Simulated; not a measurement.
**RuCl (sextet): correlated methods under varied settings**

What do other methods and options give for RuCl (sextet) at this geometry, and how long do they take?

Program: an electronic-structure code, Gaussian basis. Level of theory: the settings change from run to run. These are calculated values, not measurements.

14 further runs of the same task are left out: 4 that didn't finish, 10 set aside as unsound or not needed. Runs told in other sessions of the task aren't counted.

### Step 1. The geometry

The geometry is a PBE0/def2-TZVP stationary point (not a proven minimum). No spin-orbit coupling is included. Elements past krypton take def2 core potentials.

2 atoms, charge 0, spin multiplicity 6.

Atoms are counted from 1 here; the program's logs count them from 0.

Bond lengths: Ru1–Cl2 2.280 Å.

### Step 2. CCSD(T)/def2-SVP

in.yaml reads:

```yaml
crystal:
  periodic: [false, false, false]
  atoms:
    - {symbol: Ru, position_ang: [0.000000, 0.000000, 0.000000]}
    - {symbol: Cl, position_ang: [0.000000, 0.000000, 2.280400]}
basis:
  gaussian: {orbitals: def2-SVP}
magnetization: {spin_polarized: true, initial_magnetization: 5}
hamiltonian: {xc: {name: PBE0}}
correlation: {method: ccsd_t, electrons: outside_noble_gas}
```

The run is started by

```
$ dft run in.yaml --threads 1 --pin off --events-out ev --progress --plain --max-ram 2393MiB
```

The program printed, cut to the lines that bear on the results:

```text
Functional definition: PBE0
  name "PBE0"
  cite "Adamo & Barone, J. Chem. Phys. 110, 6158 (1999) doi:10.1063/1.478522"
  cite "Perdew, Burke & Ernzerhof, Phys. Rev. Lett. 77, 3865 (1996) doi:10.1103/PhysRevLett.77.3865"
  parent pbe
[...]
490 factors; integrals over basis functions are off by at most 3.6e-4 eV
[...]
mean field -15094.60855338 eV, -554.7166328435 hartree, gradient 3.2e-6 eV, S^2 8.752644; 8 other end points of the search recorded, 0 dependent functions left out
9 core orbitals not correlated: weight in the atoms' cores, before any rotation towards them, 0.999 or more for the frozen orbitals, at most 0.000 for the correlated occupied ones
reference -15060.98444359 eV, -553.4809696001 hartree; 10, 5 occupied and 30, 35 virtual orbitals, 490 factors
second order -7.31477558 eV of doubles, -0.40269527 eV of singles
cycle   1  -7.44300567 eV  change    2.7e-1 eV  update   1.1e-1
[...]
cycle  11  -7.73504609 eV  change   -5.6e-6 eV  update   1.4e-5
perturbative correction -0.22899834 eV, -0.0084155337 hartree
Total energy: -15068.94848802 eV, -553.7736428346 hartree
```

Run time: 6.5 s. Hardware: 1 thread of Arm Neoverse V2, shared host.

From the report: ⟨S²⟩ of the determinant 8.753 (pure sextet: 8.75); correlation -7.9640 eV; T1 0.023; largest double amplitude 0.03. The orbitals are Kohn-Sham ones, so correlation energy and T1 don't compare with those on Hartree-Fock orbitals.

### Step 3. MP2 on UHF/def2-SVP

in.yaml reads:

```yaml
crystal:
  periodic: [false, false, false]
  atoms:
    - {symbol: Ru, position_ang: [0.000000, 0.000000, 0.000000]}
    - {symbol: Cl, position_ang: [0.000000, 0.000000, 2.280400]}
basis:
  gaussian: {orbitals: def2-SVP, point_charges: [{charge: 1.00, position_ang: [4.856, 0.827, 0.049]}]}
magnetization: {spin_polarized: true, initial_magnetization: 5}
correlation: {method: mp2, electrons: all}
```

Same command.

The program printed, cut to the lines that bear on the results:

```text
Functional definition: HF
  name "HF"
  cite "Fock, Z. Phys. 61, 126 (1930) doi:10.1007/BF01340294"
  parent pbe
[...]
490 factors; integrals over basis functions are off by at most 3.6e-4 eV
[...]
mean field -15061.69914067 eV, -553.5072342334 hartree, gradient 2.6e-6 eV, S^2 8.756032; 14 other end points of the search recorded, 0 dependent functions left out
reference -15061.69914067 eV, -553.5072342334 hartree; 19, 14 occupied and 30, 35 virtual orbitals, 490 factors
second order -10.85186391 eV of doubles, -0.00000000 eV of singles
Total energy: -15072.55100459 eV, -553.9060328766 hartree
```

Wall time 2.3 s (1 thread of Arm Neoverse V2, shared host).

From the report: ⟨S²⟩ of the determinant 8.756 (pure sextet: 8.75).

### Step 4. CCSD/def2-SVP

in.yaml reads:

```yaml
crystal:
  periodic: [false, false, false]
  atoms:
    - {symbol: Ru, position_ang: [0.000000, 0.000000, 0.000000]}
    - {symbol: Cl, position_ang: [0.000000, 0.000000, 2.280400]}
basis:
  gaussian: {orbitals: def2-SVP}
magnetization: {spin_polarized: true, initial_magnetization: 5}
hamiltonian: {xc: {name: r2SCAN}}
correlation: {method: ccsd, electrons: outside_noble_gas}
scf: {lower_state_search: off}
output: {forces: true}
```

The command is unchanged.

The program printed, cut to the lines that bear on the results:

```text
Functional definition: r2SCAN
  name "r2SCAN"
  cite "Furness, Kaplan, Ning, Perdew & Sun, J. Phys. Chem. Lett. 11, 8208 (2020) doi:10.1021/acs.jpclett.0c02405"
  cite "Furness, Kaplan, Ning, Perdew & Sun, J. Phys. Chem. Lett. 11, 9248 (2020) doi:10.1021/acs.jpclett.0c03077"
  parent r2scan
[...]
490 factors; integrals over basis functions are off by at most 3.6e-4 eV
[...]
mean field -15099.47226328 eV, -554.8953708856 hartree, gradient 1.6e-6 eV, S^2 8.752388; 0 other end points of the search recorded, 0 dependent functions left out
9 core orbitals not correlated: weight in the atoms' cores, before any rotation towards them, 0.999 or more for the frozen orbitals, at most 0.001 for the correlated occupied ones
reference -15060.73907438 eV, -553.4719524479 hartree; 10, 5 occupied and 30, 35 virtual orbitals, 490 factors
second order -7.47401211 eV of doubles, -0.55504104 eV of singles
cycle   1  -7.60477378 eV  change    4.1e-1 eV  update   1.3e-1
[...]
cycle  16  -7.96758460 eV  change   -1.1e-7 eV  update   2.0e-7
[...]
Total energy: -15068.70665898 eV, -553.7647557813 hartree
Atom 0 at     0.000000     0.000000     0.000000 Å, force    -0.000000    -0.000000    -0.727044 eV/Å
Atom 1 at     0.000000     0.000000     2.280400 Å, force    -0.000000     0.000000     0.727044 eV/Å
Dipole moment:     0.000000     0.000000    -0.333337 e Å
Checks for a lower state left out: starts, cluster_reference, orbital_swaps, neighbouring_geometries, increment
```

Wall time 12 s (1 thread of Arm Neoverse V2, shared host).

From the report: ⟨S²⟩ of the determinant 8.752 (pure sextet: 8.75); correlation -7.9676 eV; T1 0.031; largest double amplitude 0.03. The orbitals are Kohn-Sham ones, so correlation energy and T1 don't compare with those on Hartree-Fock orbitals.

### Step 5. CCSD/def2-SVP

in.yaml reads:

```yaml
crystal:
  periodic: [false, false, false]
  atoms:
    - {symbol: Ru, position_ang: [0.000000, 0.000000, 0.000000]}
    - {symbol: Cl, position_ang: [0.000000, 0.000000, 2.280400]}
basis:
  gaussian: {orbitals: def2-SVP, fitting: {mean_field: def2-universal-jkfit}}
magnetization: {spin_polarized: false, initial_magnetization: 5}
hamiltonian: {xc: {name: PBE}}
correlation: {method: ccsd, electrons: outside_noble_gas}
```

The command is unchanged.

The program printed, cut to the lines that bear on the results:

```text
Functional definition: PBE
  name "PBE"
  cite "Perdew, Burke & Ernzerhof, Phys. Rev. Lett. 77, 3865 (1996) doi:10.1103/PhysRevLett.77.3865"
  parent pbe
[...]
383 factors; integrals over basis functions are off by at most 4.0e-2 eV
[...]
mean field -15094.29085046 eV, -554.7049574767 hartree, gradient 1.6e-6 eV, S^2 8.750000; 13 other end points of the search recorded, 0 dependent functions left out
[...]
9 core orbitals not correlated: weight in the atoms' cores, before any rotation towards them, 0.999 or more for the frozen orbitals, at most 0.001 for the correlated occupied ones
reference -15060.14420482 eV, -553.4500913946 hartree; 10, 5 occupied and 30, 35 virtual orbitals, 383 factors
second order -7.80824503 eV of doubles, -0.84379611 eV of singles
cycle   1  -7.93729984 eV  change    6.9e-1 eV  update   1.5e-1
[...]
cycle  13  -8.44827543 eV  change   -9.8e-6 eV  update   3.8e-6
Total energy: -15068.59248025 eV, -553.7605597903 hartree
```

Wall time 11 s (1 thread of Arm Neoverse V2, shared host).

From the report: correlation -8.4483 eV; T1 0.043; largest double amplitude 0.03. The orbitals are Kohn-Sham ones, so correlation energy and T1 don't compare with those on Hartree-Fock orbitals.

### Step 6. NEVPT2(5,7)/def2-SVP

in.yaml, as its differences from that of step 5:

```diff
@@ -8,3 +8,2 @@
 magnetization: {spin_polarized: false, initial_magnetization: 5}
-hamiltonian: {xc: {name: PBE}}
-correlation: {method: ccsd, electrons: outside_noble_gas}
+correlation: {method: sc_nevpt2, electrons: outside_noble_gas, active_space: {window: {electrons: 5, orbitals: 7}}}
```

The command is unchanged.

The program printed:

```text
Functional definition: HF
  name "HF"
  cite "Fock, Z. Phys. 61, 126 (1930) doi:10.1007/BF01340294"
  parent pbe
  exchange = exact_x
  correlation = 0
383 factors; integrals over basis functions are off by at most 4.0e-2 eV
mean field evaluation 1: about -15060.0039 eV, gradient 1.0e1 eV
mean field evaluation 2: about -15061.4071 eV, gradient 5.8e0 eV
mean field evaluation 4: about -15061.6048 eV, gradient 6.2e-1 eV
mean field evaluation 8: about -15061.4905 eV, gradient 8.6e0 eV
mean field evaluation 16: about -15057.1793 eV, gradient 2.6e-6 eV
mean field evaluation 32: about -15061.6047 eV, gradient 1.2e-1 eV
mean field evaluation 64: about -15060.8864 eV, gradient 1.5e-3 eV
mean field -15061.60859488 eV, -553.5039067369 hartree, gradient 1.9e-6 eV, S^2 8.750000; 14 other end points of the search recorded, 0 dependent functions left out
reference -15061.60859488 eV, -553.5039067369 hartree; 19, 14 occupied and 30, 35 virtual orbitals, 383 factors
state -15061.75146239 eV, -553.5091570211 hartree
state -15061.75146239 eV, -553.5091570211 hartree; corrected -15068.06270557 eV, -553.7410909301 hartree
Total energy: -15068.06270557 eV, -553.7410909301 hartree
```

It took 6.5 s on 1 thread of Arm Neoverse V2, shared host.

From the report: 12 determinants; active occupations 1.00, 1.00, 1.00, 1.00, 1.00, 0.00, 0.00.

### Step 7. The runs in one table

| level | correlated | functions | energy (eV) | time |
| --- | --- | --- | --- | --- |
| CCSD(T)/def2-SVP (on PBE0 orbitals) | outside noble gas | 49 | -15068.9485 | 6.5 s |
| MP2 on UHF/def2-SVP (beside a point charge) | all | 49 | -15072.5510 | 2.3 s |
| CCSD/def2-SVP (on r2SCAN orbitals) | outside noble gas | 49 | -15068.7067 | 12 s |
| CCSD/def2-SVP (on PBE orbitals) | outside noble gas | 49 | -15068.5925 | 11 s |
| NEVPT2(5,7)/def2-SVP | outside noble gas | 49 | -15068.0627 | 6.5 s |

### Step 8. Results

| quantity | value |
| --- | --- |
| runs | 5 |
| quickest | MP2 on UHF/def2-SVP (beside a point charge), 2.3 s |
| slowest | CCSD/def2-SVP (on r2SCAN orbitals), 12 s |

In words: Total energies in different bases, with other cores or another treatment of relativity can't be set against each other. CCSD/def2-SVP (on r2SCAN orbitals) took 5 times as long as MP2 on UHF/def2-SVP (beside a point charge); the jobs differ in more than the method.
